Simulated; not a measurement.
# AsH− (doublet): from Hartree-Fock to the top rungs at distance As1–H2 = 2.861 Å, aug-cc-pVDZ, part 2 of 2

Gaussian basis; aug-cc-pVDZ, core rule «outside noble gas», up to 14 orbitals frozen.

## 11. CASSCF and MRCISD+Q, 3 electrons in 3 orbitals

File in.yaml:

```yaml
crystal:
  periodic: [false, false, false]
  atoms:
    - {symbol: As, position_ang: [0.000000, 0.000000, 0.000000]}
    - {symbol: H, position_ang: [0.000000, 0.000000, 2.861000]}
basis:
  gaussian: {orbitals: aug-cc-pVDZ}
total_charge: -1
magnetization: {spin_polarized: false, initial_magnetization: 1}
correlation: {method: fic_mrcisd_q, electrons: outside_noble_gas, active_space: {window: {electrons: 3, orbitals: 3}}}
```

The run is started by

```bash
> dft run in.yaml --threads 1 --pin off --events-out ev --progress --plain --max-ram 4096MiB --backend cpu
```

What it wrote, shortened:

```text
Functional definition: HF
  name "HF"
  cite "Fock, Z. Phys. 61, 126 (1930) doi:10.1007/BF01340294"
  parent pbe
[...]
509 factors; integrals over basis functions are off by at most 7.4e-4 eV
[...]
mean field -60807.26301879 eV, -2234.6256992973 hartree, gradient 1.9e-6 eV, S^2 0.750000; 12 other end points of the search recorded, 0 dependent functions left out
reference -60807.26301879 eV, -2234.6256992973 hartree; 18, 17 occupied and 27, 28 virtual orbitals, 509 factors
state -60808.50506115 eV, -2234.6713435121 hartree
contracted CI cycle   1: correlation 0.00000000 eV, 0.0000000000 hartree, residual 1.05e1 eV
contracted CI cycle   2: correlation -2.67917878 eV, -0.0984580042 hartree, residual 1.50e0 eV
contracted CI cycle   3: correlation -2.74537765 eV, -0.1008907677 hartree, residual 4.56e-1 eV
contracted CI cycle   4: correlation -2.75193072 eV, -0.1011315888 hartree, residual 1.72e-1 eV
contracted CI cycle   5: correlation -2.75299497 eV, -0.1011706993 hartree, residual 8.31e-2 eV
contracted CI cycle   6: correlation -2.75332166 eV, -0.1011827046 hartree, residual 5.56e-2 eV
contracted CI cycle   7: correlation -2.75344762 eV, -0.1011873335 hartree, residual 2.57e-2 eV
contracted CI cycle   8: correlation -2.75346985 eV, -0.1011881505 hartree, residual 9.42e-3 eV
contracted CI cycle   9: correlation -2.75347247 eV, -0.1011882470 hartree, residual 3.00e-3 eV
contracted CI cycle  10: correlation -2.75347273 eV, -0.1011882565 hartree, residual 1.01e-3 eV
contracted CI cycle  11: correlation -2.75347276 eV, -0.1011882575 hartree, residual 3.20e-4 eV
state -60808.50506115 eV, -2234.6713435121 hartree; corrected -60811.49291246 eV, -2234.7811450224 hartree
Total energy: -60811.49291246 eV, -2234.7811450224 hartree
```

Wall time 3.7 s (1 thread of AMD EPYC 7R13, shared host); peak memory 0.33 GiB.

From the report: 5 determinants; active occupations 1.66, 1.00, 0.34.

## 12. CASSCF and NEVPT2, 3 electrons in 3 orbitals

in.yaml: that of step 11 with these lines changed.

```diff
@@ -9,2 +9,2 @@
 magnetization: {spin_polarized: false, initial_magnetization: 1}
-correlation: {method: fic_mrcisd_q, electrons: outside_noble_gas, active_space: {window: {electrons: 3, orbitals: 3}}}
+correlation: {method: sc_nevpt2, electrons: outside_noble_gas, active_space: {window: {electrons: 3, orbitals: 3}}}
```

Launched as before.

What it wrote, shortened:

```text
Functional definition: HF
  name "HF"
  cite "Fock, Z. Phys. 61, 126 (1930) doi:10.1007/BF01340294"
  parent pbe
[...]
509 factors; integrals over basis functions are off by at most 7.4e-4 eV
[...]
mean field -60807.26301879 eV, -2234.6256992973 hartree, gradient 1.9e-6 eV, S^2 0.750000; 12 other end points of the search recorded, 0 dependent functions left out
reference -60807.26301879 eV, -2234.6256992973 hartree; 18, 17 occupied and 27, 28 virtual orbitals, 509 factors
state -60808.50506115 eV, -2234.6713435121 hartree
state -60808.50506115 eV, -2234.6713435121 hartree; corrected -60810.87731847 eV, -2234.7585223607 hartree
Total energy: -60810.87731847 eV, -2234.7585223607 hartree
```

It took 3.4 s on 1 thread of AMD EPYC 7R13, shared host; peak memory 0.33 GiB.

From the report: 5 determinants; active occupations 1.66, 1.00, 0.34.

## 13. CASSCF and MRCISD+Q, 7 electrons in 5 orbitals

in.yaml: that of step 12 with these lines changed.

```diff
@@ -9,2 +9,2 @@
 magnetization: {spin_polarized: false, initial_magnetization: 1}
-correlation: {method: sc_nevpt2, electrons: outside_noble_gas, active_space: {window: {electrons: 3, orbitals: 3}}}
+correlation: {method: fic_mrcisd_q, electrons: outside_noble_gas, active_space: {window: {electrons: 7, orbitals: 5}, shells: [{species: As, l: s, shell: 4}, {species: As, l: p, shell: 4}, {species: H, l: s, shell: 1}]}}
```

The command is unchanged.

What it wrote, shortened:

```text
Functional definition: HF
  name "HF"
  cite "Fock, Z. Phys. 61, 126 (1930) doi:10.1007/BF01340294"
  parent pbe
[...]
772 factors; integrals over basis functions are off by at most 1.3e-7 eV
[...]
mean field -60807.26302221 eV, -2234.6256994231 hartree, gradient 1.9e-6 eV, S^2 0.750000; 11 other end points of the search recorded, 0 dependent functions left out
reference -60807.26302221 eV, -2234.6256994231 hartree; 18, 17 occupied and 27, 28 virtual orbitals, 772 factors
state -60808.53169686 eV, -2234.6723223565 hartree
contracted CI cycle   1: correlation 0.00000000 eV, 0.0000000000 hartree, residual 1.05e1 eV
contracted CI cycle   2: correlation -2.62110418 eV, -0.0963238018 hartree, residual 1.96e0 eV
contracted CI cycle   3: correlation -2.72845962 eV, -0.1002690418 hartree, residual 4.48e-1 eV
contracted CI cycle   4: correlation -2.73483461 eV, -0.1005033181 hartree, residual 1.69e-1 eV
contracted CI cycle   5: correlation -2.73561491 eV, -0.1005319935 hartree, residual 5.42e-2 eV
contracted CI cycle   6: correlation -2.73569462 eV, -0.1005349230 hartree, residual 1.91e-2 eV
contracted CI cycle   7: correlation -2.73570498 eV, -0.1005353038 hartree, residual 6.32e-3 eV
contracted CI cycle   8: correlation -2.73570612 eV, -0.1005353454 hartree, residual 1.95e-3 eV
contracted CI cycle   9: correlation -2.73570621 eV, -0.1005353488 hartree, residual 5.83e-4 eV
state -60808.53169686 eV, -2234.6723223565 hartree; corrected -60811.49619078 eV, -2234.7812654987 hartree
Total energy: -60811.49619078 eV, -2234.7812654987 hartree
Checks for a lower state left out: starts, orbital_swaps
```

It took 3 s on 1 thread of AMD EPYC 7R13, shared host; peak memory 0.33 GiB.

From the report: 13 determinants; active occupations 2.00, 2.00, 1.67, 1.00, 0.33.

## 14. CASSCF and NEVPT2, 7 electrons in 5 orbitals

File in.yaml:

```yaml
crystal:
  periodic: [false, false, false]
  atoms:
    - {symbol: As, position_ang: [0.000000, 0.000000, 0.000000]}
    - {symbol: H, position_ang: [0.000000, 0.000000, 2.861000]}
basis:
  gaussian: {orbitals: aug-cc-pVDZ}
total_charge: -1
magnetization: {spin_polarized: false, initial_magnetization: 1}
correlation: {method: sc_nevpt2, electrons: outside_noble_gas, active_space: {window: {electrons: 7, orbitals: 5}, shells: [{species: As, l: s, shell: 4}, {species: As, l: p, shell: 4}, {species: H, l: s, shell: 1}]}}
```

Launched as before.

What it wrote, shortened:

```text
Functional definition: HF
  name "HF"
  cite "Fock, Z. Phys. 61, 126 (1930) doi:10.1007/BF01340294"
  parent pbe
[...]
772 factors; integrals over basis functions are off by at most 1.3e-7 eV
[...]
mean field -60807.26302221 eV, -2234.6256994231 hartree, gradient 1.9e-6 eV, S^2 0.750000; 11 other end points of the search recorded, 0 dependent functions left out
reference -60807.26302221 eV, -2234.6256994231 hartree; 18, 17 occupied and 27, 28 virtual orbitals, 772 factors
state -60808.53169686 eV, -2234.6723223565 hartree
state -60808.53169686 eV, -2234.6723223565 hartree; corrected -60810.65755707 eV, -2234.7504462781 hartree
Total energy: -60810.65755707 eV, -2234.7504462781 hartree
Checks for a lower state left out: starts, orbital_swaps
```

Wall time 2.8 s (1 thread of AMD EPYC 7R13, shared host); peak memory 0.33 GiB.

From the report: 13 determinants; active occupations 2.00, 2.00, 1.67, 1.00, 0.33.

## 15. Full CI

File in.yaml:

```yaml
crystal:
  periodic: [false, false, false]
  atoms:
    - {symbol: As, position_ang: [0.000000, 0.000000, 0.000000]}
    - {symbol: H, position_ang: [0.000000, 0.000000, 2.861000]}
basis:
  gaussian: {orbitals: aug-cc-pVDZ}
total_charge: -1
magnetization: {spin_polarized: false, initial_magnetization: 1}
correlation: {method: fci, electrons: outside_noble_gas}
```

The run is started by

```bash
> dft run in.yaml --threads 2 --pin off --events-out ev --progress --plain --max-ram 24576MiB --backend cuda --devices 0, --max-vram 18GiB
```

What it wrote, shortened:

```text
Functional definition: HF
  name "HF"
  cite "Fock, Z. Phys. 61, 126 (1930) doi:10.1007/BF01340294"
  parent pbe
[...]
772 factors; integrals over basis functions are off by at most 1.3e-7 eV
[...]
mean field -60807.26302221 eV, -2234.6256994231 hartree, gradient 1.9e-6 eV, S^2 0.750000; 12 other end points of the search recorded, 0 dependent functions left out
[...]
determinant -60807.26302221 eV, -2234.6256994231 hartree, with singles and doubles -60811.20489273 eV, -2234.7705604925 hartree
determinant -60806.42366075 eV, -2234.5948534583 hartree, with singles and doubles -60809.94721257 eV, -2234.7243415994 hartree
determinant -60805.03819194 eV, -2234.5439384186 hartree, with singles and doubles -60808.56603083 eV, -2234.6735841064 hartree
unrestricted determinant -60808.29149350 eV, -2234.6634950459 hartree, S^2 1.6245
14 core orbitals not correlated: weight in the atoms' cores, before any rotation towards them, 1.000 or more for the frozen orbitals, at most 0.000 for the correlated occupied ones
reference -60807.26302221 eV, -2234.6256994231 hartree; 4, 3 occupied and 27, 28 virtual orbitals, 772 factors
state -60811.51610073 eV, -2234.7819971758 hartree
Total energy: -60811.51610073 eV, -2234.7819971758 hartree
```

Wall time 14 s (1 × H100 (card shared with other runs) with 2 threads of AMD EPYC 7R13, shared host); peak host memory 0.86 GiB.

From the report: 35,359,296 determinants, symmetry B2.

## 16. How many determinants matter

Natural occupations of the FCI state about the gap (report; correlated orbitals 1 to 10): 1.949, 1.909, 1.682, 0.985, 0.307, 0.036, 0.019, 0.018, 0.017, 0.014. The count of effectively unpaired electrons, Σ n²(2 − n)², is 1.61; a single determinant of this spin has 1.

## 17. Misses and costs

The yardstick is full CI for this spin, exact in this basis with these frozen cores. Rows without a time are mean-field rows or come out of runs for another level: lower rungs of the coupled-cluster runs, CASSCF and MRCISD of the multireference runs, or the Hartree-Fock search.

Differences are taken before rounding.

| method | energy from the lowest ROHF (kcal/mol) | from FCI (kcal/mol) | time |
| --- | --- | --- | --- |
| ROHF | 0.00 | +98.08 |  |
| UHF | -23.72 | +74.36 |  |
| RMP2 | -68.27 | +29.81 |  |
| UMP2 | -75.91 | +22.17 |  |
| CISD | -83.65 | +14.42 | 2.3 s |
| RCCSD | -91.10 | +6.98 |  |
| UCCSD | -91.99 | +6.09 |  |
| RCCSD(T) | -96.47 | +1.61 | 9 s |
| UCCSD(T) | -95.37 | +2.71 | 12 s |
| BCCD(T) | -95.95 | +2.13 | 9.5 s |
| RCCSDT | -97.48 | +0.60 |  |
| UCCSDT | -97.60 | +0.47 |  |
| RCCSDT(Q) | -97.98 | +0.10 | 17 s |
| UCCSDT(Q) | -98.05 | +0.03 | 22 s |
| RCCSDTQ | -98.04 | +0.04 | 17 s (GPU) |
| UCCSDTQ | -98.06 | +0.02 | 70 s (GPU) |
| CASSCF pair | -28.64 | +69.44 |  |
| NEVPT2 pair | -83.35 | +14.73 | 3.4 s |
| MRCISD pair | -92.14 | +5.94 |  |
| MRCISD+Q pair | -97.54 | +0.53 | 3.7 s |
| CASSCF valence | -29.26 | +68.82 |  |
| NEVPT2 valence | -78.28 | +19.80 | 2.8 s |
| MRCISD valence | -92.34 | +5.74 |  |
| MRCISD+Q valence | -97.62 | +0.46 | 3 s |
| FCI | -98.08 | 0 | 14 s (GPU) |

Some runs used a GPU and others CPU threads alone; cost is compared among the CPU runs only.

Among the levels timed on like hardware, those that no quicker one beats, quickest first: CISD (2.3 s, +14.42 kcal/mol); MRCISD+Q valence (3 s, +0.46 kcal/mol); RCCSDT(Q) (17 s, +0.10 kcal/mol); UCCSDT(Q) (22 s, +0.03 kcal/mol).

## 18. What came out

The summary covers parts 1 to 2.

| quantity | value |
| --- | --- |
| FCI from the ROHF energy | -4.2531 eV |
| RMP2 from FCI | +29.81 kcal/mol |
| UMP2 from FCI | +22.17 kcal/mol |
| RCCSD from FCI | +6.98 kcal/mol |
| RCCSD(T) from FCI | +1.61 kcal/mol |
| UCCSD(T) from FCI | +2.71 kcal/mol |
| RCCSDT(Q) from FCI | +0.10 kcal/mol |
| UCCSDT(Q) from FCI | +0.03 kcal/mol |
| NEVPT2 pair from FCI | +14.73 kcal/mol |
| MRCISD+Q pair from FCI | +0.53 kcal/mol |
| NEVPT2 valence from FCI | +19.80 kcal/mol |
| levels within 1 kcal/mol (43 meV) | RCCSDT, UCCSDT, RCCSDT(Q), UCCSDT(Q), RCCSDTQ, UCCSDTQ, MRCISD+Q pair, MRCISD+Q valence |
| T1 diagnostic | 0.084 |
| effectively unpaired electrons | 1.61 |

In words: RCCSD(T) misses by +1.61 kcal/mol, 1.6 % of the correlation energy. CCSD(T) misses by +1.61 kcal/mol on the restricted determinant and by +2.71 kcal/mol on the unrestricted one; the two need not hold the same state or core. The occupations show static correlation (1.61 effectively unpaired electrons where one determinant has 1). Of the multireference levels listed MRCISD+Q valence comes nearest in total energy (+0.46 kcal/mol), which doesn't show that its space is the better one. These misses are within one basis, not against nature; the frozen cores of restricted and unrestricted runs differ, which can shift their rows.

Levels on UHF freeze UHF's core orbitals, full CI those of ROHF, so the U rows can settle a little off it for that reason alone.

With open shells the CI space here admits some higher excitations, so it is larger than plain CISD.

UCCSDT(Q) reaches 0.03 kcal/mol from the reference in 22 s; the quickest level in the cost chart, CISD, takes 2.3 s and misses by 14.42 kcal/mol.
